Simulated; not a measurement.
# MgSc2Br: one candidate of a structure search

Where does this trial cell of MgSc2Br go when cell and atoms are let free?

Computed with an electronic-structure code (DFT PBE, scalar-relativistic, plane waves, PAW, unless a step's input says otherwise).

## 1. The starting structure

It takes space group Cmcm (No. 63, orthorhombic). Conventional cell: a = 4.422 Å, b = 11.202 Å, c = 7.667 Å, α = 90.00°, β = 90.00°, γ = 90.00°. Mg (site symmetry m2m) has 3 Br at 3.06 to 3.37 Å and 6 Sc at 3.44 Å in its first shell of neighbours. Sc (site symmetry m) is surrounded by 3 Br at 2.71 to 2.72 Å and 3 Sc at 2.97 to 3.04 Å. Around Br (site symmetry m2m) lie 6 Sc at 2.71 to 2.72 Å and 3 Mg at 3.06 to 3.37 Å.

Coordinates:

```xyz
8
Lattice="2.2108 -5.6009 0.0000 2.2108 5.6009 0.0000 0.0000 0.0000 7.6667" Properties=species:S:1:pos:R:3 pbc="T T T"
Mg    2.2108    0.6490    5.7500
Mg    2.2108   -0.6490    1.9167
Sc    2.2108    3.7530    7.2331
Sc    2.2108   -3.7530    0.4336
Sc    2.2108   -3.7530    3.3998
Sc    2.2108    3.7530    4.2669
Br    2.2108   -2.4110    5.7500
Br    2.2108    2.4110    1.9167
```

A structure generator made this guess: species swapped into a database cell of YAl2Co (Cmcm, No. 63), with Mg on the Y sites, Sc on the Al sites and Br on the Co sites. Lengths come from tabulated atomic sizes and are only a guess.

## 2. A first look at the guess

File input.yaml:

```yaml
crystal:
  lattice:
    - [2.21080845, -5.60090949, 0.0]
    - [2.21080845, 5.60090949, 0.0]
    - [0.0, 0.0, 7.66668483]
  atoms:
    - { symbol: Mg, position: [0.44206452, 0.55793548, 0.75] }
    - { symbol: Mg, position: [0.55793548, 0.44206452, 0.25] }
    - { symbol: Sc, position: [0.1649617, 0.8350383, 0.94344795] }
    - { symbol: Sc, position: [0.8350383, 0.1649617, 0.05655205] }
    - { symbol: Sc, position: [0.8350383, 0.1649617, 0.44344795] }
    - { symbol: Sc, position: [0.1649617, 0.8350383, 0.55655205] }
    - { symbol: Br, position: [0.71523177, 0.28476823, 0.75] }
    - { symbol: Br, position: [0.28476823, 0.71523177, 0.25] }
basis:
  ecutwfc: 420
kpoints:
  mp_grid: { grid: [4, 4, 2] }
hamiltonian:
  xc: pbe
scf:
  occupations: { method: gaussian, width: 0.1 }
  lower_state_search: "off"
output:
  forces: true
  stress: true
  eigenvalues: true
```

Command:

```sh
dft run input.yaml --threads 1 --pin off --max-ram 2560MiB --backend cpu --events-out ev --progress --plain --runs-dir out
```

The program printed:

```text
Warning: RAYON_NUM_THREADS=1 ignored (pool sized by the plan → 1); use --threads N
Engine: dft, aarch64-unknown-linux-gnu
Pseudopotentials: kind: paw
Pseudopotential: Mg, paw, valence charge 10, recommended cutoff 420 eV (normal), Mg.paw
Pseudopotential: Sc, paw, valence charge 11, recommended cutoff 420 eV (normal), Sc.paw
Pseudopotential: Br, paw, valence charge 7, recommended cutoff 420 eV (normal), Br.paw
Functional definition: PBE
  parameter kappa = 0.804
  parameter beta = 0.06672455060314922
  exchange = pbe_x(kappa = kappa, mu = beta*pi^2/3)
  correlation = pbe_c(beta = beta)
Crystal: 8 atoms, lattice volume = 189.866 Å³
Basis set: ecut = 420 eV, 3733 PW (Γ), exchange–correlation on 90×90×108 points (8 copies of the dense FFT grid, shifted against one another)
Bands: 47, of which v1, the nominal top of the filled ones, is band 39 counted from 1 (38 counted from 0)
Symmetry: 8 space group operations
Space group: Cmcm (ITA 63), of the structure as read, at distance tolerance 5.7e-5 Å
k-points: 14 of 32
Non-local potential: Mg, projectors of the file, l = 0: 3, l = 1: 2, l = 2: 1
Non-local potential: Sc, projectors of the file, l = 0: 3, l = 1: 2, l = 2: 3, l = 3: 1
Non-local potential: Br, projectors of the file, l = 0: 2, l = 1: 2, l = 2: 2
PAW form: soft (Blöchl's): semilocal exchange-correlation on the pseudo side does not see the compensation charge
PAW one-centre angular grid: Mg, 110 points (default); XC on 64 Gauss nodes
PAW one-centre angular grid: Sc, 590 points (default); XC on 64 Gauss nodes
PAW one-centre angular grid: Br, 110 points (default); XC on 64 Gauss nodes
Initial density: superposition of atomic densities (neutral atoms: chi_scale 0, normalization atom), corrected by the library's trained network
Initial wavefunctions: pseudopotential atomic-orbital guess
Functional: x = pbe(κ = 0.804, μ = 0.2195149727645171), c = pbe(β = 0.06672455060314922)
SCF iter   1: F=—  HF=-17957.423460 eV  |F-HF|=—  |Δ(HF+E_count)|=         —  Δρ=5.53e-3  dr2=1.19e-1  ethr=1.77e-3  ⟨swp⟩=7.6  Hψ=2878  notcnv=0
preconditioner: auto → Kerker (q_TF=auto, 2.352 Å⁻¹)  [metal: Δε(μ)=0.059 eV  Ē_g=4.746 eV  σ=0.100 eV  W_gap=0.30  n_scr=48 (ndim 8)  ℏωp=13.7 eV  f_vac=0.000  D(μ)=10.89/eV (n_scr^D=100)]
SCF iter   2: F=—  HF=-17957.410373 eV  |F-HF|=—  |Δ(HF+E_count)|=   1.31e-2  Δρ=2.90e-3  dr2=3.95e-2  ethr=1.53e-4  ⟨swp⟩=1.8  Hψ=814  notcnv=0
SCF iter   3: F=—  HF=-17957.402982 eV  |F-HF|=—  |Δ(HF+E_count)|=   7.39e-3  Δρ=7.99e-4  dr2=2.93e-3  ethr=5.06e-5  ⟨swp⟩=2.0  Hψ=816  notcnv=0
SCF iter   4: F=—  HF=-17957.402383 eV  |F-HF|=—  |Δ(HF+E_count)|=   5.98e-4  Δρ=1.96e-4  dr2=1.12e-4  ethr=3.75e-6  ⟨swp⟩=2.0  Hψ=878  notcnv=0
SCF iter   5: F=—  HF=-17957.402363 eV  |F-HF|=—  |Δ(HF+E_count)|=   2.08e-5  Δρ=5.02e-5  dr2=7.73e-6  ethr=1.44e-7  ⟨swp⟩=2.0  Hψ=945  notcnv=0
SCF iter   6: F=—  HF=-17957.402305 eV  |F-HF|=—  |Δ(HF+E_count)|=   5.79e-5  Δρ=1.36e-5  dr2=5.64e-7  ethr=9.91e-9  ⟨swp⟩=2.4  Hψ=1007  notcnv=0
SCF iter   7: F=-17957.402305 eV  HF=-17957.402305 eV  |F-HF|=1.01e-8  |Δ(HF+E_count)|=   6.30e-8  Δρ=3.84e-6  dr2=3.21e-8  ethr=1.28e-10  ⟨swp⟩=12.3  Hψ=3066  notcnv=0
SCF 1 converged in 7 iterations: F = -17957.402305 eV  dr2 = 3.21e-8
SCF converged after 7 iterations
Free energy (F): -17957.402305 eV
Harris-Foulkes:  -17957.402305 eV  (|F-HF|=1.01e-8)
Internal energy: -17957.345703 eV  (E = F + TS)
E sigma→0 (E₀):  -17957.374004 eV
Entropy (-TS):   -0.056602 eV (-7.075 meV/atom)
Fermi energy:    8.577455 eV
--- Per-component energies (eV) ---
  E_band       = -1395.480064
  E_kinetic    = 1472.357176
  E_local      = -7384.583206  (includes V_loc(G=0)·N_el)
  E_nonlocal   = 672.054510
  E_hartree    = 2598.336573
  E_xc         = -1004.982158
  E_vxc        = -800.179191  (∫ρ·V_xc dr)
  E_paw        = -8905.242337  (= ΣΔE_a)
  E_vpaw       = -551.804519  (= ΣTr[D̂ρ^β])
  E_aug_tail   = 0.000029  (compensation charges beyond the density's cutoff)
  E_ewald      = -5405.286289
  E_smearing   = -0.056602  (= −TS)
  E_closure    = -0.000000  (closes the sum)
  Σ components = -17957.402305   (vs F -17957.402305, Δ=0.00e0)
--- Forces (eV/Å), atoms counted from 1 ---
  atom   1  Mg     0.00000000    -0.22398880     0.00000000
  atom   2  Mg     0.00000000     0.22398880     0.00000000
  atom   3  Sc     0.00000000     1.72362295     0.73452837
  atom   4  Sc    -0.00000000    -1.72362295    -0.73452837
  atom   5  Sc    -0.00000000    -1.72362295     0.73452837
  atom   6  Sc     0.00000000     1.72362295    -0.73452837
  atom   7  Br     0.00000000     0.34471481     0.00000000
  atom   8  Br     0.00000000    -0.34471481     0.00000000
  max |Σ_I F_I| component: 1.11e-16 eV/Å
--- Stress (GPa, compression-positive) ---
       -0.186155       0.000000       0.000000
        0.000000       1.127821       0.000000
        0.000000       0.000000       4.389683
  P = ⅓ Tr σ = 1.7771 GPa (17.771 kbar)
--- Band table (eV; the first three rows and the last of 14) ---
  k-point 0: bands = ["-67.4592", "-67.4592", "-41.1037", "-41.0706", "-41.0530", "-41.0204", "-34.2420", "-34.2420", "-34.2099", "-34.2099", "-34.1898", "-34.1891", "-19.9666", "-19.8930", "-19.8912", "-19.8483", "-19.8356", "-19.7990", "-19.7208", "-19.6901", "-19.6492", "-19.6469", "-19.6222", "-19.5600", "-9.6425", "-9.4676", "1.1456", "1.7681", "1.8411", "1.8717", "2.0001", "2.2671", "4.5546", "6.1331", "7.5551", "7.9248", "8.1903", "8.1977", "8.4904", "8.7637", "9.0213", "9.2940", "9.4754", "9.7133", "9.8403", "10.2751", "10.3873"]
  k-point 1: bands = ["-67.4592", "-67.4592", "-41.0919", "-41.0919", "-41.0319", "-41.0319", "-34.2420", "-34.2420", "-34.2099", "-34.2099", "-34.1894", "-34.1894", "-19.9264", "-19.9264", "-19.8729", "-19.8729", "-19.8173", "-19.8173", "-19.6908", "-19.6908", "-19.6674", "-19.6674", "-19.5874", "-19.5874", "-9.5532", "-9.5532", "1.4143", "1.4143", "1.8824", "1.8824", "2.0794", "2.0794", "5.4080", "5.4080", "7.7543", "7.7543", "8.3993", "8.3993", "8.4102", "8.4102", "8.7992", "8.7992", "9.4699", "9.4699", "10.4049", "10.4049", "10.7877"]
  k-point 2: bands = ["-67.4592", "-67.4592", "-41.0960", "-41.0630", "-41.0602", "-41.0275", "-34.2420", "-34.2420", "-34.2100", "-34.2100", "-34.1898", "-34.1891", "-19.9641", "-19.9038", "-19.8993", "-19.8635", "-19.8575", "-19.8212", "-19.7128", "-19.6722", "-19.6720", "-19.6386", "-19.5914", "-19.5556", "-9.5737", "-9.4526", "1.3795", "1.4184", "1.6068", "1.9179", "1.9856", "2.2763", "5.4270", "6.4881", "7.4238", "7.6630", "8.0375", "8.4126", "8.5743", "8.5943", "8.6872", "9.2664", "9.6162", "9.8436", "9.9031", "9.9880", "10.5668"]
  k-point 13: bands = ["-67.4592", "-67.4592", "-41.0909", "-41.0909", "-41.0329", "-41.0329", "-34.2420", "-34.2420", "-34.2099", "-34.2099", "-34.1894", "-34.1894", "-19.9284", "-19.9284", "-19.8747", "-19.8747", "-19.7994", "-19.7994", "-19.7025", "-19.7025", "-19.6655", "-19.6655", "-19.5921", "-19.5921", "-9.5478", "-9.5478", "1.4497", "1.4497", "1.7459", "1.7459", "1.8713", "1.8713", "6.7124", "6.7124", "7.6966", "7.6966", "8.1079", "8.1079", "8.4281", "8.4281", "8.6532", "8.6532", "9.8264", "9.8264", "10.0027", "10.0027", "10.1323"]
```

Wall time 14 s (1 thread of Arm Neoverse N1, shared host); peak memory 0.47 GiB.

Read-out: pressure 1.8 GPa, largest force 1.87 eV/Å, gap on this mesh none (metal). A cheap, loose relaxation comes first.

(Part 1 of 4 ends here.)
